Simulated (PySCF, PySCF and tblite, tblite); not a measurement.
**C6H6BrN: conformers and averaged spectra**

Which conformers does C6H6BrN (`Nc1ccccc1Br`) populate, and what do their averaged NMR parameters look like?

Computed with tblite 0.8.0 (tight binding) and PySCF 2.14.0 (DFT, with response routines of our own); each step states its level. Atoms count from 0 throughout.

## Step 1: The molecule as given

14 atoms, charge 0, multiplicity 1; geometry from: MMFF94s geometry.

Bonds of the start (Å): C1–C2 1.40, C1–C6 1.40, C2–C3 1.41, C2–H10 1.08, C3–C4 1.38, C3–H11 1.10, C4–C5 1.39, C4–H12 1.09, C5–C6 1.40, C5–H13 1.08, C6–Br7 1.91, N0–C1 1.40, N0–H8 1.01, N0–H9 1.00.

## Step 2: GFN2-xTB relaxation, conformer 1

Job settings and geometry (Å):

```
{"job": {"xc": "GFN2-xTB", "basis": "xTB", "kind": "relax"}, "charge": 0, "multiplicity": 1}
N      2.177900    -0.689400    -0.229600
C      0.846100    -0.276900    -0.081000
C     -0.139100    -1.249400     0.104100
C     -1.491600    -0.869300     0.219800
C     -1.856000     0.464700     0.181900
C     -0.882000     1.441100    -0.014000
C      0.465500     1.071300    -0.142400
Br     1.759300     2.447600    -0.392900
H      2.444400    -1.653100    -0.092900
H      2.887500     0.018300    -0.298800
H      0.109200    -2.302200     0.134900
H     -2.255000    -1.644700     0.367600
H     -2.903900     0.754400     0.282400
H     -1.163000     2.487100    -0.061300
```

Launch:

```console
> OMP_NUM_THREADS=1 python ens_run.py task.json out
```

One launch serves the whole session.

The log of the run:

```text
step      E/eV     max force
  0    -623.03580    1.627
  1    -623.09258    0.826
  2    -623.11324    0.326
  3    -623.12459    0.219
  4    -623.12756    0.172
  5    -623.13000    0.105
  6    -623.13136    0.097
  7    -623.13245    0.105
  8    -623.13338    0.113
  9    -623.13421    0.077
 10    -623.13475    0.076
 11    -623.13521    0.072
 12    -623.13582    0.073
 13    -623.13665    0.104
 14    -623.13750    0.099
 15    -623.13822    0.076
 16    -623.13872    0.055
 17    -623.13913    0.059
 18    -623.13955    0.052
 19    -623.13980    0.037
 20    -623.13980    0.037
 21    -623.13988    0.030
 22    -623.14002    0.025
 23    -623.14006    0.021
 24    -623.14014    0.019
 25    -623.14019    0.022
 26    -623.14025    0.021
 27    -623.14029    0.016
 28    -623.14033    0.013
 29    -623.14035    0.012
 30    -623.14038    0.014
 31    -623.14041    0.014
 32    -623.14043    0.013
 33    -623.14046    0.011
 34    -623.14048    0.012
 35    -623.14050    0.015
 36    -623.14052    0.013
 37    -623.14054    0.009
 38    -623.14055    0.008
 39    -623.14056    0.007
 40    -623.14056    0.006
 41    -623.14057    0.005
 42    -623.14057    0.006
 43    -623.14058    0.007
 44    -623.14058    0.007
 45    -623.14058    0.005
 46    -623.14059    0.005
 47    -623.14059    0.005
 48    -623.14059    0.005
 49    -623.14059    0.004
 50    -623.14060    0.003
```

Gain 0.105 eV; displacement 0.05 Å root mean square.

## Step 3: Shieldings, conformer 1: PBE0/pcSseg-1 in chloroform

Job settings and geometry (Å):

```
{"job": {"xc": "PBE0", "basis": "pcSseg-1", "solvent": "chloroform", "kind": "nmr", "pop": true}, "charge": 0, "multiplicity": 1}
N      2.144165    -0.670496    -0.312858
C      0.846413    -0.291997    -0.108528
C     -0.158486    -1.245094     0.087800
C     -1.479844    -0.874604     0.227766
C     -1.845538     0.461164     0.178764
C     -0.872183     1.425957    -0.012037
C      0.447857     1.047773    -0.151260
Br     1.773719     2.410621    -0.401162
H      2.406019    -1.602880    -0.045086
H      2.857441     0.035765    -0.227694
H      0.123415    -2.287304     0.124640
H     -2.231101    -1.635048     0.378874
H     -2.877585     0.753485     0.289300
H     -1.134970     2.472187    -0.050686
```

The log of the run:

```text
coarse grid: 58368 points
cycle   1  E = -2860.1728943280  dE =  2.487e-01  |g| = 7.841e-01  |ddm| = 4.034e+00
cycle   2  E = -2860.1590564913  dE =  1.384e-02  |g| = 5.909e-01  |ddm| = 8.649e-01
cycle   3  E = -2860.2105366973  dE = -5.148e-02  |g| = 2.117e-01  |ddm| = 6.407e-01
cycle   4  E = -2860.2211916607  dE = -1.065e-02  |g| = 7.284e-02  |ddm| = 2.572e-01
cycle   5  E = -2860.2224261548  dE = -1.234e-03  |g| = 9.414e-03  |ddm| = 7.947e-02
cycle   6  E = -2860.2224496956  dE = -2.354e-05  |g| = 2.053e-03  |ddm| = 1.313e-02
cycle   7  E = -2860.2224503833  dE = -6.877e-07  |g| = 1.330e-03  |ddm| = 2.977e-03
final grid: 123552 points
cycle   8  E = -2860.2224450306  dE =  7.745e-07  |g| = 2.182e-03  |ddm| = 4.187e-03
cycle   9  E = -2860.2224427358  dE =  2.295e-06  |g| = 3.607e-03  |ddm| = 5.545e-03
cycle  10  E = -2860.2224463528  dE = -3.617e-06  |g| = 1.192e-04  |ddm| = 3.445e-03
cycle  11  E = -2860.2224463563  dE = -3.469e-09  |g| = 1.240e-05  |ddm| = 1.258e-04
cycle  12  E = -2860.2224463563  dE = -3.001e-11  |g| = 7.954e-06  |ddm| = 2.089e-05
converged SCF energy = -2860.2224463563

GIAO shielding tensors (ppm)
atom      isotropic    diamagn.    paramagn.     s11        s22        s33       span
  0 N      187.179     316.930    -129.751    155.835    172.395    233.307     77.472
  1 C       36.385     247.945    -211.561    -47.298      6.247    150.206    197.504
  2 C       68.673     253.236    -184.563    -17.457     60.745    162.730    180.187
  3 C       51.850     252.641    -200.790    -57.801     36.527    176.825    234.626
  4 C       65.367     253.699    -188.332    -34.438     56.877    173.660    208.098
  5 C       47.735     248.394    -200.659    -54.162     44.836    152.532    206.694
  6 C       63.288     254.433    -191.145     -5.537     85.983    109.419    114.957
  7 Br    2191.245    3121.892    -930.648   1733.886   1942.720   2897.128   1163.243
  8 H       27.491      30.500      -3.009     20.062     25.506     36.905     16.843
  9 H       27.113      31.562      -4.449     17.623     30.267     33.450     15.827
 10 H       24.657      31.280      -6.624     20.354     25.127     28.488      8.134
 11 H       24.199      29.984      -5.784     20.997     25.151     26.450      5.454
 12 H       24.790      29.877      -5.087     21.323     25.980     27.066      5.743
 13 H       23.951      29.980      -6.029     18.927     22.917     30.009     11.082
```

Run time: 28 s. Hardware: 1 thread of Arm Neoverse V2, shared host; peak memory 1 GiB.

This run: HOMO -6.08 eV, LUMO -0.36 eV; dipole 2.38 D.

## Step 4: Excited states, conformer 1: CAM-B3LYP/def2-SVPD in chloroform

Changed since step 3:

```diff
@@ -1,2 +1,2 @@
-{"job": {"xc": "PBE0", "basis": "pcSseg-1", "solvent": "chloroform", "kind": "nmr", "pop": true}, "charge": 0, "multiplicity": 1}
+{"job": {"xc": "CAM-B3LYP", "basis": "def2-SVPD", "nstates": 6, "ntriplets": 0, "solvent": "chloroform", "kind": "uv"}, "charge": 0, "multiplicity": 1}
 N      2.144165    -0.670496    -0.312858
```

The log of the run:

```text
coarse grid: 58368 points
cycle   1  E = -2860.5927428927  dE =  5.606e-01  |g| = 3.871e-01  |ddm| = 1.479e+01
cycle   2  E = -2860.5993757774  dE = -6.633e-03  |g| = 3.812e-01  |ddm| = 4.962e+00
cycle   3  E = -2860.6327912193  dE = -3.342e-02  |g| = 6.774e-02  |ddm| = 1.293e+00
cycle   4  E = -2860.6338971236  dE = -1.106e-03  |g| = 2.939e-02  |ddm| = 4.689e-01
cycle   5  E = -2860.6341064270  dE = -2.093e-04  |g| = 5.377e-03  |ddm| = 1.249e-01
cycle   6  E = -2860.6341152263  dE = -8.799e-06  |g| = 1.666e-03  |ddm| = 4.262e-02
final grid: 123552 points
cycle   7  E = -2860.6340857842  dE = -3.346e-07  |g| = 1.727e-03  |ddm| = 1.622e-02
cycle   8  E = -2860.6340854543  dE =  3.299e-07  |g| = 2.159e-03  |ddm| = 1.400e-02
cycle   9  E = -2860.6340866000  dE = -1.146e-06  |g| = 1.327e-04  |ddm| = 6.971e-03
cycle  10  E = -2860.6340866088  dE = -8.763e-09  |g| = 8.446e-05  |ddm| = 8.092e-04
cycle  11  E = -2860.6340866135  dE = -4.697e-09  |g| = 3.336e-05  |ddm| = 6.347e-04
cycle  12  E = -2860.6340866139  dE = -4.111e-10  |g| = 5.803e-06  |ddm| = 1.418e-04
converged SCF energy = -2860.6340866139

Static polarisability (au): isotropic 128.033, principal 76.686 140.778 166.635

Singlet excitations
state   eV       nm        f      main configurations
  1   4.7892    258.9   0.10151   H->L 0.90, H-1->L+2 0.08
  2   5.0764    244.2   0.00079   H->L+1 0.78, H-1->L+1 0.08
  3   5.5752    222.4   0.15519   H->L+2 0.83, H-1->L 0.14
  4   5.9199    209.4   0.01500   H->L+3 0.87
  5   6.0566    204.7   0.00161   H-1->L+1 0.71, H->L+1 0.10
  6   6.3806    194.3   0.58496   H-1->L 0.82, H->L+2 0.13
```

Run time: 54 s. Hardware: 1 thread of Arm Neoverse V2, shared host; peak memory 1.2 GiB.

In short: HOMO -7.30 eV, LUMO 0.64 eV; dipole 2.37 D; S1 4.79 eV.

## Step 5: Boltzmann average: properties at PBE0/pcSseg-1 in chloroform

Job settings and geometry (Å):

```
{"job": {"study": "conf", "smiles": "Nc1ccccc1Br", "search": {"seed": 9196, "n_embed": 60, "ff_keep": 14, "window": 3.0, "nmax": 4, "temps": [180, 230, 298.15, 330, 400], "t_ref": 298.15, "order": 0.001}, "level": {"nmr": {"xc": "PBE0", "basis": "pcSseg-1", "solvent": "chloroform"}, "uv": {"xc": "CAM-B3LYP", "basis": "def2-SVPD", "nstates": 6, "ntriplets": 0, "solvent": "chloroform"}}, "kind": "conf"}, "charge": 0, "multiplicity": 1}
N      2.144165    -0.670496    -0.312858
C      0.846413    -0.291997    -0.108528
C     -0.158486    -1.245094     0.087800
C     -1.479844    -0.874604     0.227766
C     -1.845538     0.461164     0.178764
C     -0.872183     1.425957    -0.012037
C      0.447857     1.047773    -0.151260
Br     1.773719     2.410621    -0.401162
H      2.406019    -1.602880    -0.045086
H      2.857441     0.035765    -0.227694
H      0.123415    -2.287304     0.124640
H     -2.231101    -1.635048     0.378874
H     -2.877585     0.753485     0.289300
H     -1.134970     2.472187    -0.050686
```

The log of the run:

```text
conformer  sym    E(xTB)   E(DFT)   G(298.15 K)  weight  dipole/D
    1     C1      0.000    0.000    0.000   1.0000    2.383

mean shielding (ppm) by class
class atoms           180 K      230 K   298.15 K      330 K      400 K
  0 N  0            187.179    187.179    187.179    187.179    187.179
  1 C  1             36.385     36.385     36.385     36.385     36.385
  2 C  2             68.673     68.673     68.673     68.673     68.673
  3 C  3              51.85      51.85      51.85      51.85      51.85
  4 C  4             65.367     65.367     65.367     65.367     65.367
  5 C  5             47.735     47.735     47.735     47.735     47.735
  6 C  6             63.288     63.288     63.288     63.288     63.288
  7 Br 7           2191.245   2191.245   2191.245   2191.245   2191.245
  8 H  8,9           27.302     27.302     27.302     27.302     27.302
  9 H  10            24.657     24.657     24.657     24.657     24.657
 10 H  11              24.2       24.2       24.2       24.2       24.2
 11 H  12             24.79      24.79      24.79      24.79      24.79
 12 H  13            23.951     23.951     23.951     23.951     23.951
```

The search (ETKDG and KDG, MMFF94s, GFN2-xTB) embedded 60 structures, kept 1 distinct ones after the force field and 1 after xTB; 1 within 3.0 kcal/mol was carried on. Energies: PBE0/pcSseg-1 in chloroform with D3(BJ).

Conformer by conformer (298 K):

| no. | group | mirror pair | ΔE xTB | ΔE DFT | ΔG | weight (%) | μ (D) | H8–N0–C1–C2 (°) | A, B, C (GHz) |
| --- | --- | --- | --- | --- | --- | --- | --- | --- | --- |
| 1 | C1 | no | 0.00 | 0.00 | 0.00 | 100.0 | 2.38 | -18 | 2.89, 0.99, 0.74 |

Energies in kcal/mol. ΔG holds xTB vibrations and rotation, symmetry numbers and mirror pairs.

Shifts against references run at the same level (¹³C TMS 187.6, ¹H TMS 31.70, ¹⁵N NH3 269.8 ppm of shielding), by class of atoms, at 298 K:

| atoms | environment | average | measured |
| --- | --- | --- | --- |
| C1 | aromatic carbon bearing nitrogen | 151.2 | – |
| C5 | aromatic CH | 139.9 | – |
| C3 | aromatic CH | 135.7 | – |
| C6 | aromatic carbon bearing bromine | 124.3 | 109.5 |
| C4 | aromatic CH | 122.2 | – |
| C2 | aromatic CH | 118.9 | – |
| H13 | hydrogen on an aromatic CH | 7.75 | – |
| H11 | hydrogen on an aromatic CH | 7.50 | – |
| H10 | hydrogen on an aromatic CH | 7.04 | – |
| H12 | hydrogen on an aromatic CH | 6.91 | – |
| H8, H9 | hydrogen on an aniline-type nitrogen | 4.40 | – |
| N0 | aniline-type nitrogen | 82.7 | – |
| Br7 | bromine bonded to C | 2191 (σ) | – |

Measured: solution, CDCl3; Viesser, Ducati, Tormena, Autschbach, PCCP 2018 (ESI).

Effective distances for nuclear Overhauser effects, ⟨r⁻⁶⟩^(−1/6) over all pairs of two classes (Å): H10···H11 2.46; H12···H13 2.47; H11···H12 2.48; H8···H10 2.65.

Lowest and brightest singlet by conformer (CAM-B3LYP/def2-SVPD in chloroform): no. 1 4.79 and 6.38 eV.

## Step 6: Results

```
                                         quantity                                                 value
                                       conformers  1; the first in weight is no. 1 (C1), 100 % at 298 K
                          root-mean-square dipole                                                2.38 D
averaged ¹³C shifts (PBE0/pcSseg-1 in chloroform)          151.2, 139.9, 135.7, 124.3, 122.2, 118.9 ppm
 averaged ¹H shifts (PBE0/pcSseg-1 in chloroform)                      7.75, 7.50, 7.04, 6.91, 4.40 ppm
```

In words: The search found one conformer in the window, so the averages are its own values. Against 1 measured ¹³C shift the average misses by 14.8 ppm. Vibration is missing from the shifts, so part of that gap is not the functional's. Protons on O, N, S or Se exchange and bind to solvent, so their values hold for the lone molecule only. Spin-orbit coupling is left out, which matters at and beside the heavy atoms.
